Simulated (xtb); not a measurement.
**GFN1-xTB run of SeO2 (selenium dioxide)**

Aim: the vertical singlet–triplet gap of SeO2 (selenium dioxide) at GFN1-xTB, from 2 runs. 

The calculation is run with xtb 6.7.1.

6 further runs of the same task are left out: 6 set aside as unsound or not needed.

**The experiment to reproduce.**

NIST CCCBDB quotes, for the gas: dipole moment 2.62 D.

How close the calculation comes is told below.

## (1) Starting point

SeO2: 3 atoms, total charge 0, spin state singlet. As SMILES, `O=[Se]=O`. Geometry: relaxed at PBE0-D4/def2-TZVP.

Bond lengths: O1–Se2 1.599 Å, Se2–O3 1.599 Å. Angles: O1–Se2–O3 113.8°.

## (2) Energy and gradient at GFN1-xTB

Input file coord:

```
$coord angs
     0.4500000    -1.2913600     0.0948400  O
    -0.5158800    -0.0677000    -0.2612700  Se
     0.0658800     1.3590700     0.1664400  O
$end
```

Started as:

```console
$ xtb --gfn 1 --grad --parallel 1 -- coord > coord.out 2> xtb.err
```

The log of the run:

```text
* xtb version 6.7.1
[...]
          :  # basis functions                  18          :
[...]
          :  # electrons                        18          :
[...]
          :  Hamiltonian                  GFN1-xTB          :
[...]
          :  net charge                          0          :
          :  unpaired electrons                  0          :
[...]
   *** convergence criteria satisfied after 9 iterations ***
[...]
         ::                     SUMMARY                     ::
         :::::::::::::::::::::::::::::::::::::::::::::::::::::
         :: total energy             -12.622498615192 Eh    ::
         :: gradient norm              0.037952890155 Eh/a0 ::
         :: HOMO-LUMO gap              2.860414098132 eV    ::
         ::.................................................::
         :: SCC energy               -12.647188668933 Eh    ::
         :: -> electrostatic           0.077205445861 Eh    ::
         :: repulsion energy           0.025218811078 Eh    ::
         :: dispersion energy         -0.000528757338 Eh    ::
         :: halogen bond corr.         0.000000000000 Eh    ::
         :: add. restraining           0.000000000000 Eh    ::
         :: total charge               0.000000000000 e     ::
         :::::::::::::::::::::::::::::::::::::::::::::::::::::
[...]
         9        2.0000           -0.5527647             -15.0415 (HOMO)
        10                         -0.4476464             -12.1811 (LUMO)
[...]
     #   Z sym  total        # sym  WBO       # sym  WBO       # sym  WBO
 ---------------------------------------------------------------------------
     1   8 O    2.274 --     2 Se   2.019     3 O    0.255
     2  34 Se   4.039 --     3 O    2.019     1 O    2.019
     3   8 O    2.274 --     2 Se   2.019     1 O    0.255
 ---------------------------------------------------------------------------
[...]
          | TOTAL ENERGY              -12.622498615192 Eh   |
          | GRADIENT NORM               0.037952890155 Eh/α |
          | HOMO-LUMO GAP               2.860414098132 eV   |
           -------------------------------------------------
[...]
```

Standard error:

```text
normal termination of xtb
```

Wall time 0.044 s (1 thread of AMD EPYC 7R43 (Zen 3), shared host).

## (3) The triplet at the same level

Input file input.inp:

```
$chrg 0
$spin 2
$end
```

Input file coord:

```
$coord
      0.850376756082     -2.440316728297      0.179221625660  o
     -0.974871913172     -0.127934458637     -0.493728744581  se
      0.124495157090      2.568270084195      0.314526016183  o
$end
```

Started as:

```console
$ xtb coord --gfn 1 --grad --json -I input.inp --parallel 1 | tee coord.out
```

The log of the run:

```text
* xtb version 6.7.1
[...]
          :  # basis functions                  18          :
[...]
          :  # electrons                        18          :
[...]
          :  Hamiltonian                  GFN1-xTB          :
[...]
          :  net charge                          0          :
          :  unpaired electrons                  2          :
[...]
   *** convergence criteria satisfied after 9 iterations ***
[...]
         ::                     SUMMARY                     ::
         :::::::::::::::::::::::::::::::::::::::::::::::::::::
         :: total energy             -12.511431205497 Eh    ::
         :: gradient norm              0.021393628952 Eh/a0 ::
         :: HOMO-LUMO gap              3.956030434355 eV    ::
         ::.................................................::
         :: SCC energy               -12.536121259237 Eh    ::
         :: -> electrostatic           0.061919093626 Eh    ::
         :: repulsion energy           0.025218811077 Eh    ::
         :: dispersion energy         -0.000528757338 Eh    ::
         :: halogen bond corr.         0.000000000000 Eh    ::
         :: add. restraining           0.000000000000 Eh    ::
         :: total charge               0.000000000000 e     ::
         :::::::::::::::::::::::::::::::::::::::::::::::::::::
[...]
        10        1.0000           -0.4369493             -11.8900 (HOMO)
        11                         -0.2915679              -7.9340 (LUMO)
[...]
     #   Z sym  total        # sym  WBO       # sym  WBO       # sym  WBO
 ---------------------------------------------------------------------------
     1   8 o    2.082 --     2 se   1.712     3 o    0.370
     2  34 se   3.424 --     3 o    1.712     1 o    1.712
     3   8 o    2.082 --     2 se   1.712     1 o    0.370
 ---------------------------------------------------------------------------
[...]
          | TOTAL ENERGY              -12.511431205497 Eh   |
          | GRADIENT NORM               0.021393628952 Eh/α |
          | HOMO-LUMO GAP               3.956030434355 eV   |
           -------------------------------------------------
[...]
```

Standard error:

```text
normal termination of xtb
```

Run time: 0.044 s. Hardware: 1 thread of AMD EPYC 7R43 (Zen 3), shared host.

## (4) Results

Level: GFN1-xTB.

```
                                        quantity         value
                           singlet: total energy  -12.62250 Eh
                          singlet: dipole moment        4.33 D
                            singlet: HOMO energy     -15.04 eV
                            singlet: LUMO energy     -12.18 eV
                          singlet: HOMO–LUMO gap       2.86 eV
                      singlet: dispersion energy  -1.39 kJ/mol
               singlet: largest force on an atom    1.425 eV/Å
                           triplet: total energy  -12.51143 Eh
                          triplet: dipole moment        3.38 D
            triplet: HOMO energy (partly filled)     -11.89 eV
                            triplet: LUMO energy      -7.93 eV
                      triplet: dispersion energy  -1.39 kJ/mol
               triplet: largest force on an atom    0.760 eV/Å
vertical energy of the triplet above the singlet      3.022 eV
```

In words: The method runs without spin polarisation, so open shells lack the exchange term that lowers high spin: such gaps come out too high and can have the wrong sign. The largest force (singlet) is 1.42 eV/Å: the shape isn't a stationary point for this species at this level. At this shape the triplet lies 3.02 eV (292 kJ/mol) above the singlet. The measured dipole moment is 2.62 D (NIST CCCBDB); the computed value is 1.71 D (65 %) too high.
